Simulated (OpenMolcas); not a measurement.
**Pt⁵⁺ among point charges: CASSCF and CASPT2 levels and susceptibility**

Aim: the splitting of the states of Pt⁵⁺ in the field of 6 point charges, its lowest levels with spin-orbit coupling and its magnetic susceptibility.

The numbers are computed with OpenMolcas 26.06 (state-averaged CASSCF and CASPT2, spin-orbit coupling by RASSI with atomic mean-field integrals), except any that are marked as measured or tabulated.

## (1) Starting point

| Property | Result |
| --- | --- |
| Species | Pt⁵⁺ (platinum, Z = 78, 73 electrons) |
| Basis | ANO-RCC-VDZP [7s6p4d2f], 59 functions |
| Scalar Hamiltonian | DKH2, point nucleus |
| Inactive shells | 1s 2s 2p 3s 3p 3d 4s 4p 4d 4f 5s 5p |
| Active space | 5 electrons in 5 orbitals (5d) |
| Some configurations of this space | 5d⁵ |
| Orbitals | optimised for each spin and parity, averaged over all roots |

The outer shells:

5d5
```
5d [↑ ][↑ ][↑ ][↑ ][↑ ]
```

The ion sits among 6 point charges of -1.5 e arranged as a trigonal prism (D3h), 2.09 Å from the ion, with a polar angle of 44.7° against the regular 49.1°.

The work runs as a chain of OpenMolcas steps in one folder; each step below is one input file. Labels, J, g values, rates, χT and fits are worked out afterwards by a script from the matrices that RASSI stores.

## (2) GATEWAY and SEWARD: basis and integrals

The input, a.inp:

```
&GATEWAY
Coord
1

Pt 0.0 0.0 0.0
Basis=ANO-RCC-VDZP
Group=NoSym
NoMove
AngMom=0.0 0.0 0.0
AMFI
XField
6 Angstrom 0
1.469602 0.000000 1.486058 -1.500000
-0.734801 1.272713 1.486058 -1.500000
-0.734801 -1.272713 1.486058 -1.500000
1.469602 0.000000 -1.486058 -1.500000
-0.734801 1.272713 -1.486058 -1.500000
-0.734801 -1.272713 -1.486058 -1.500000
&SEWARD
```

Started as:

```sh
$ OMP_NUM_THREADS=1 MOLCAS_MEM=1689 MOLCAS_PROJECT=a pymolcas a.inp > a.log
```

The log of the run:

```text
Basis set label: PT.ANO-RCC...7S6P4D2F.

      Electronic valence basis set:
      ------------------
      Associated Effective Charge  78.000000 au
      Associated Actual Charge     78.000000 au
      Nuclear Model: Point charge

      Shell  nPrim  nBasis  Cartesian Spherical Contaminant
         s      24       7        X
         p      21       6        X
         d      15       4                 X
         f      11       2                 X
                  Relativistic Douglas-Kroll-Hess integrals:
                    - DKH order of Hamiltonian: 2
                    - DKH order of Properties : 0
                  Atomic mean-field integrals
```

## (3) Reference wave functions, sextets, 1 root

The input, a.inp:

```
&RASSCF
FileOrb=start.orb
Symmetry=1
Spin=6
nActEl=5 0 0
Inactive=34
Ras2=5
CIRoot=1 1 1
SDav=1
CIMx=300
Iter=120 100
PrWF=0.3
OrbListing=Nothing
MaxOrb=0
>>> COPY $Project.JobIph JOB001
```

start.orb holds the contracted functions of the basis, ordered by shell, or the orbitals of the step before.

The log of the run:

```text
Wave function specifications:
      -----------------------------

      Number of closed shell electrons          68
      Number of electrons in active shells       5
      Max number of holes in RAS1 space          0
      Max nr of electrons in RAS3 space          0
      Number of inactive orbitals               34
      Number of active orbitals                  5
      Number of secondary orbitals              20
      Spin quantum number                      2.5
      State symmetry                             1
Orbital specifications:
      -----------------------

      Symmetry species                           1
                                                 a
      Frozen orbitals                            0
      Inactive orbitals                         34
      Active orbitals                            5
      RAS1 orbitals                              0
      RAS2 orbitals                              5
      RAS3 orbitals                              0
      Secondary orbitals                        20
      Deleted orbitals                           0
      Number of basis functions                 59
      Number of CSFs                             1
      Number of root(s) required                 1
      Iter CI   SX   CI       RASSCF       Energy    max ROT     max BLB   max BLB  Level Ln srch  Step   QN
          iter iter root      energy       change     param      element    value   shift minimum  type update
 Nr of preliminary CI iterations:   1
      Total energies have been shifted. Add               -18000.00 au
        1   1    7    1  -401.03026877    0.00E+00   2.25E-01*  36  49 1  5.26E-01*  0.00   0.00    SX    NO
        2   1    7    1  -401.67965063   -6.49E-01*  3.11E-02   32  45 1  1.58E-01*  0.00   0.00    SX    NO
        3   1    7    1  -401.70440975   -2.48E-02*  9.84E-03   30  59 1  3.59E-02*  0.00   0.00    SX    NO
        4   1    7    1  -401.70571307   -1.30E-03*  4.20E-03   32  45 1  1.46E-02*  0.00   0.00    SX    NO
        5   1    6    1  -401.70593201   -2.19E-04*  1.32E-03   30  59 1  5.98E-03*  0.00   0.70    QN   YES
        6   1    5    1  -401.70598158   -4.96E-05* -2.17E-05   24  53 1  7.45E-05   0.00   1.01    QN   YES
        7   1    4    1  -401.70598159   -7.65E-09   3.81E-06   32  45 1  9.13E-06   0.00   1.09    QN   YES
      Convergence after  7 iterations
        8   1    4    1  -401.70598159   -1.09E-10   3.81E-06   33  35 1  8.29E-07   0.00   1.09    QN   YES
      Natural orbitals and occupation numbers for root  1
      sym 1:   1.000000   1.000000   1.000000   1.000000   1.000000
::    RASSCF root number  1 Total energy: -18401.70598159
```

## (4) Reference wave functions, quartets, 24 roots

The input, a.inp:

```
&RASSCF
FileOrb=start.orb
Symmetry=1
Spin=4
nActEl=5 0 0
Inactive=34
Ras2=5
CIRoot=24 24 1
SDav=24
CIMx=300
Iter=120 100
PrWF=0.3
OrbListing=Nothing
MaxOrb=0
>>> COPY $Project.JobIph JOB002
```

The log of the run (excerpt; [...] marks lines left out):

```text
[...]
      Number of active orbitals                  5
[...]
      Spin quantum number                      1.5
[...]
      Active orbitals                            5
[...]
      Number of CSFs                            24
      Number of root(s) required                24
[...]
      Convergence after  7 iterations
[...]
      Natural orbitals and occupation numbers for root  1
      sym 1:   1.336461   0.663539   1.000000   0.663540   1.336460
      Natural orbitals and occupation numbers for root  2
      sym 1:   1.336567   0.663433   1.000000   0.663433   1.336567
      Natural orbitals and occupation numbers for root  3
      sym 1:   1.294256   0.705744   0.996829   0.386346   1.616825
::    RASSCF root number  1 Total energy: -18401.58473835
::    RASSCF root number  2 Total energy: -18401.58468595
::    RASSCF root number  3 Total energy: -18401.58279466
[...]
::    RASSCF root number 21 Total energy: -18401.46433468
::    RASSCF root number 22 Total energy: -18401.46433467
::    RASSCF root number 23 Total energy: -18401.46340468
::    RASSCF root number 24 Total energy: -18401.46339082
```

## (5) Reference wave functions, doublets, 75 roots

The input, a.inp:

```
&RASSCF
FileOrb=start.orb
Symmetry=1
Spin=2
nActEl=5 0 0
Inactive=34
Ras2=5
CIRoot=75 75 1
SDav=75
CIMx=300
Iter=120 100
PrWF=0.3
OrbListing=Nothing
MaxOrb=0
>>> COPY $Project.JobIph JOB003
```

The log of the run (excerpt; [...] marks lines left out):

```text
[...]
      Number of active orbitals                  5
[...]
      Spin quantum number                      0.5
[...]
      Active orbitals                            5
[...]
      Number of CSFs                            75
      Number of root(s) required                75
[...]
      Convergence after  7 iterations
[...]
      Natural orbitals and occupation numbers for root  1
      sym 1:   1.707608   0.310185   1.689210   0.310244   0.982753
      Natural orbitals and occupation numbers for root  2
      sym 1:   0.982753   0.310185   1.689210   0.310244   1.707608
      Natural orbitals and occupation numbers for root  3
      sym 1:   1.218280   0.630816   1.260043   0.630817   1.260043
::    RASSCF root number  1 Total energy: -18401.52701354
::    RASSCF root number  2 Total energy: -18401.52701354
::    RASSCF root number  3 Total energy: -18401.52221001
[...]
::    RASSCF root number 27 Total energy: -18401.48528158
::    RASSCF root number 28 Total energy: -18401.47886280
::    RASSCF root number 29 Total energy: -18401.47218382
::    RASSCF root number 30 Total energy: -18401.47216791
```

## (6) RASSI: spin-orbit coupling between the states

The input, a.inp:

```
&RASSI
NrOfJobIphs=3 1 24 75
1
1 2 3 4 5 6 7 8 9 10 11 12 13 14 15 16 17 18 19 20 21 22 23 24
1 2 3 4 5 6 7 8 9 10 11 12 13 14 15 16 17 18 19 20 21 22 23 24 25 26 27
28 29 30 31 32 33 34 35 36 37 38 39 40 41 42 43 44 45 46 47 48 49 50 51
52 53 54 55 56 57 58 59 60 61 62 63 64 65 66 67 68 69 70 71 72 73 74 75
IphNames
JOB001
JOB002
JOB003
EJob
SpinOrbit
DIPRint=1.0
SOCoupling=1000.0
Subsets=2
Property=9
'ANGMOM' 1 'ANGMOM' 2 'ANGMOM' 3 'MLTPL  1' 1 'MLTPL  1' 2 'MLTPL  1' 3
'AMFI' 1 'AMFI' 2 'AMFI' 3
SOProperty=3
'ANGMOM' 1 'ANGMOM' 2 'ANGMOM' 3
```

Started as:

```sh
$ OMP_NUM_THREADS=1 MOLCAS_MEM=1689 MOLCAS_PROJECT=a pymolcas a.inp > a.log
```

The log of the run:

```text
SPIN-FREE ENERGIES:
  (Shifted by EMIN (a.u.) =     -18401.7059815864)

 SF State       Relative EMIN(au)   Rel lowest level(eV)    D:o, cm**(-1)      L_eff

     1             0.0000000000        0.0000000000              0.0000         0.0
     2             0.1212432407        3.2991966524          26609.8156         3.9
     3             0.1212956340        3.3006223475          26621.3146         3.9
     4             0.1231869296        3.3520871215          27036.4060         3.1
     5             0.1231869339        3.3520872402          27036.4069         3.1
     6             0.1287562491        3.5036360251          28258.7303         3.8
     7             0.1287562498        3.5036360457          28258.7305         3.8
     8             0.1355316348        3.6880036640          29745.7556         4.0
     9             0.1373706555        3.7380459644          30149.3740         4.0
    10             0.1373706555        3.7380459644          30149.3740         4.0
    11             0.1482088849        4.0329692123          32528.0904         2.9
    12             0.1482088864        4.0329692541          32528.0907         2.9
    13             0.1577797245        4.2934050246          34628.6469         2.3
    14             0.1577797245        4.2934050246          34628.6469         2.3
    15             0.1605009369        4.3674529857          35225.8840         1.0
    16             0.1702872287        4.6337515541          37373.7268         2.0
    17             0.1781678395        4.8481938973          39103.3209         1.8
    18             0.1781678460        4.8481940732          39103.3223         1.8
    26             0.1789680458        4.8699686209          39278.9459         5.4
    27             0.1789680470        4.8699686514          39278.9461         5.4
    28             0.1837715804        5.0006794561          40333.1999         5.7
    29             0.1837821790        5.0009678589          40335.5260         5.7
    30             0.1850949064        5.0366889903          40623.6363         5.8
    31             0.1850949092        5.0366890674          40623.6370         5.8
    32             0.1859364468        5.0595884717          40808.3331         5.8
    33             0.1924958429        5.2380787326          42247.9542         5.9
    34             0.1924958429        5.2380787326          42247.9542         5.9
    35             0.1954171352        5.3175711461          42889.1037         6.0
    36             0.1954171352        5.3175711461          42889.1037         6.0
    37             0.1971462000        5.3646213964          43268.5896         6.0
    38             0.1971462125        5.3646217343          43268.5923         6.0
    39             0.2041308951        5.5546846302          44801.5529         3.7
    40             0.2041770643        5.5559409602          44811.6859         3.7
    41             0.2089295414        5.6852624493          45854.7341         3.2
    42             0.2089295435        5.6852625067          45854.7345         3.2
    43             0.2101164227        5.7175591357          46115.2244         3.3
    44             0.2101164239        5.7175591679          46115.2247         3.3
    45             0.2141398695        5.8270426985          46998.2689         3.2
    46             0.2141398741        5.8270428235          46998.2699         3.2
    47             0.2178714006        5.9285828333          47817.2453         3.3
Eigenvalues of complex Hamiltonian:
   -----------------------------------
  (Shifted by EMIN (a.u.) =     -18401.7059815864)

 SO State       Relative EMIN(au)   Rel lowest level(eV)    D:o, cm**(-1)     J-value

     1            -0.0291074916        0.0000000000              0.0000         1.2
     2            -0.0291074916        0.0000000000              0.0000         1.2
     3            -0.0261261513        0.0811264025            654.3286         2.1
     4            -0.0261261513        0.0811264025            654.3286         2.1
     5            -0.0254132337        0.1005258788            810.7959         2.5
     6            -0.0254132337        0.1005258788            810.7959         2.5
     7             0.0493265979        2.1343003043          17214.2929         1.3
     8             0.0493265979        2.1343003043          17214.2929         1.3
     9             0.0764414945        2.8721342283          23165.3248         2.0
    10             0.0764414945        2.8721342283          23165.3248         2.0
    11             0.0772922786        2.8952852425          23352.0503         2.5
    12             0.0772922786        2.8952852425          23352.0503         2.5
    13             0.0827360036        3.0434165449          24546.8099         1.7
    14             0.0827360036        3.0434165449          24546.8099         1.7
    15             0.0887018479        3.2057554386          25856.1613         2.2
    16             0.0887018479        3.2057554386          25856.1613         2.2
    17             0.0916994329        3.2873238830          26514.0552         2.7
    18             0.0916994329        3.2873238830          26514.0552         2.7
    19             0.0921610941        3.2998863232          26615.3781         2.5
    20             0.0921610941        3.2998863232          26615.3781         2.5
    21             0.0975504923        3.4465393214          27798.2143         4.0
    22             0.0975504923        3.4465393214          27798.2143         4.0
    23             0.1020801324        3.5697971056          28792.3554         4.6
    24             0.1020801324        3.5697971056          28792.3554         4.6
    25             0.1045233401        3.6362801761          29328.5775         3.8
    26             0.1045233401        3.6362801761          29328.5775         3.8
    27             0.1059139874        3.6741216165          29633.7893         3.7
    28             0.1059139874        3.6741216165          29633.7893         3.7
    29             0.1065086058        3.6903020070          29764.2930         2.8
    30             0.1065086058        3.6903020070          29764.2930         2.8
    31             0.1083718077        3.7410023145          30173.2185         4.0
    32             0.1083718077        3.7410023145          30173.2185         4.0
    33             0.1118121895        3.8346198708          30928.2951         3.7
    34             0.1118121895        3.8346198708          30928.2951         3.7
    35             0.1120953734        3.8423256969          30990.4467         4.4
    36             0.1120953734        3.8423256969          30990.4467         4.4
    37             0.1126942541        3.8586220710          31121.8859         1.9
    38             0.1126942541        3.8586220710          31121.8859         1.9
    39             0.1171911033        3.9809875716          32108.8302         3.7
    40             0.1171911033        3.9809875716          32108.8302         3.7
    41             0.1172516229        3.9826343956          32122.1127         2.9
Weights of the five most important spin-orbit-free states for each spin-orbit state.

 SO State  Total energy (au)           Spin-free states, spin, and weights
 -------------------------------------------------------------------------------------------------------
    1        -0.029107       1 2.5  0.7796    4 1.5  0.0456    5 1.5  0.0456   12 1.5  0.0237   11 1.5  0.0237
    2        -0.029107       1 2.5  0.7796    4 1.5  0.0456    5 1.5  0.0456   12 1.5  0.0237   11 1.5  0.0237
    3        -0.026126       1 2.5  0.8340   15 1.5  0.0526   17 1.5  0.0227   18 1.5  0.0227    5 1.5  0.0154
    4        -0.026126       1 2.5  0.8340   15 1.5  0.0526   17 1.5  0.0227   18 1.5  0.0227    5 1.5  0.0154
    5        -0.025413       1 2.5  0.8423   15 1.5  0.0807   18 1.5  0.0196   17 1.5  0.0196    4 1.5  0.0079
    6        -0.025413       1 2.5  0.8423   15 1.5  0.0807   18 1.5  0.0196   17 1.5  0.0196    4 1.5  0.0079
    7         0.049327       1 2.5  0.1134    4 1.5  0.0793    5 1.5  0.0793    2 1.5  0.0674    3 1.5  0.0672
    8         0.049327       1 2.5  0.1134    4 1.5  0.0793    5 1.5  0.0793    2 1.5  0.0674    3 1.5  0.0672
    9         0.076441       7 1.5  0.0892    6 1.5  0.0892   15 1.5  0.0805    2 1.5  0.0712    3 1.5  0.0707
   10         0.076441       7 1.5  0.0892    6 1.5  0.0892   15 1.5  0.0805    2 1.5  0.0712    3 1.5  0.0707
   11         0.077292       8 1.5  0.0953    5 1.5  0.0816    4 1.5  0.0816   48 0.5  0.0667    1 2.5  0.0521
   12         0.077292       8 1.5  0.0953    5 1.5  0.0816    4 1.5  0.0816   48 0.5  0.0667    1 2.5  0.0521
```

Time for these steps: 28 s (1 thread of Arm Neoverse V1, shared host).

Spin-free states, with their symmetry labels:

| state | degeneracy | E (cm-1) | free-ion L (%) |
| --- | --- | --- | --- |
| 6A1 | 1 | 0 | S (100) |
| 4A2 | 1 | 26610 | G (87) |
| 4A1 | 1 | 26621 | G (87) |
| 4E | 2 | 27036 | G (55) |
| 4E | 2 | 28259 | G (85) |
| 4A1 | 1 | 29746 | G (100) |
| 4E | 2 | 30149 | G (100) |
| 4E | 2 | 32528 | G (41) |
| 4E | 2 | 34629 | D (83) |
| 4A2 | 1 | 35226 | P (100) |
| 4A1 | 1 | 37374 | D (100) |
| 4E | 2 | 39103 | P (55) |
| 2E | 2 | 39279 | I (68) |
| 2A1 | 1 | 40333 | I (81) |
| 2A2 | 1 | 40336 | I (80) |
| 2E | 2 | 40624 | I (88) |
| 2A1 | 1 | 40808 | I (88) |
| 2E | 2 | 42248 | I (92) |
| 2E | 2 | 42889 | I (98) |
| doublet | 2 | 43269 | I (100) |
| 2A1 | 1 | 44802 | F (60) |
| 2A2 | 1 | 44812 | F (60) |
| 2E | 2 | 45855 | F (53) |
| 2E | 2 | 46115 | D (52) |

With spin-orbit coupling:

| E (cm-1) | Degeneracy | Label | 2S+1 | g |
| --- | --- | --- | --- | --- |
| 0.0 | 2 | E1/2 | 6 | 0.00 0.00 9.48 |
| 654.3 | 2 | E3/2 | 6 | 0.00 0.00 5.77 |
| 810.8 | 2 | E1/2 | 6 | 1.92 5.78 5.78 |
| 17214 | 2 | E1/2 | 4 | 0.00 0.00 6.06 |
| 23165 | 2 | E3/2 | 4 | 0.00 0.00 3.06 |
| 23352 | 2 | E1/2 | 4 | 0.87 2.66 2.66 |
| 24547 | 2 | E1/2 | 4 | 0.01 0.01 8.54 |
| 25856 | 2 | E3/2 | 4 | 0.00 0.00 3.44 |
| 26514 | 2 | E3/2 | 4 | 0.00 0.00 11.58 |
| 26615 | 2 | E1/2 | 4 | 0.01 0.01 5.69 |
| 27798 | 2 | E1/2 | 4 | 0.00 0.00 9.00 |
| 28792 | 2 | E1/2 | 4 | 0.00 0.00 6.33 |
| 29329 | 2 | E1/2 | 4 | 1.74 4.12 4.12 |
| 29634 | 2 | E3/2 | 4 | 0.00 0.00 2.93 |
| 29764 | 2 | E1/2 | 4 | 0.65 0.65 0.76 |
| 30173 | 2 | E3/2 | 4 | 0.00 0.00 4.15 |
| 30928 | 2 | E3/2 | 4 | 0.00 0.00 3.21 |
| 30990 | 2 | E1/2 | 4 | 1.27 3.84 3.84 |
| 31122 | 2 | E1/2 | 4 | 0.00 0.00 13.37 |
| 32109 | 2 | E1/2 | 4 | 0.48 3.35 3.35 |
| 32122 | 2 | E1/2 | 4 | 0.03 0.03 4.59 |
| 32320 | 2 | E3/2 | 4 | 0.00 0.00 9.84 |
| 32453 | 2 | E1/2 | 4 | 0.02 0.02 5.18 |
| 32827 | 2 | E1/2 | 4 | 0.01 0.01 6.59 |

The table of states holds 24 of 66 computed; the rest, higher up, is left out. Labels of spin-orbit levels are those of the rotation subgroup (D3 for D3h). Principal g values are given for doublets only; a zero marks a field direction without first-order Zeeman splitting.

Powder χT (cm³ K/mol): 2.82 at 2 K, 2.82 at 5 K, 2.84 at 10 K, 2.86 at 20 K, 2.93 at 50 K, 3.05 at 100 K, 3.17 at 150 K, 3.29 at 200 K, 3.39 at 250 K, 3.49 at 300 K.

Orbitals of the lowest block (energies include the constant potential of the surroundings):

| shell | space | energy (hartree) | mean occupation | ⟨r²⟩ (bohr²) |
| --- | --- | --- | --- | --- |
| 1s | inactive | -2890.4375 | 2.000 | 0.000375 |
| 2s | inactive | -513.8473 | 2.000 | 0.00612 |
| 2p | inactive | -447.6130 | 6.000 | 0.00512 |
| 3s | inactive | -123.3434 | 2.000 | 0.0398 |
| 3p | inactive | -103.5953 | 6.000 | 0.0407 |
| 3d | inactive | -81.0880 | 10.000 | 0.0340 |
| 4s | inactive | -27.9899 | 2.000 | 0.195 |
| 4p | inactive | -21.3622 | 6.000 | 0.220 |
| 4d | inactive | -12.9327 | 10.000 | 0.253 |
| 4f | inactive | -3.5735 | 14.000 | 0.316 |
| 5s | inactive | -4.5759 | 2.000 | 1.03 |
| 5p | inactive | -2.6779 | 6.000 | 1.31 |
| 5d | RAS2 |  | 5.000 | 2.17 |

(Continued in part 2 of 2.)
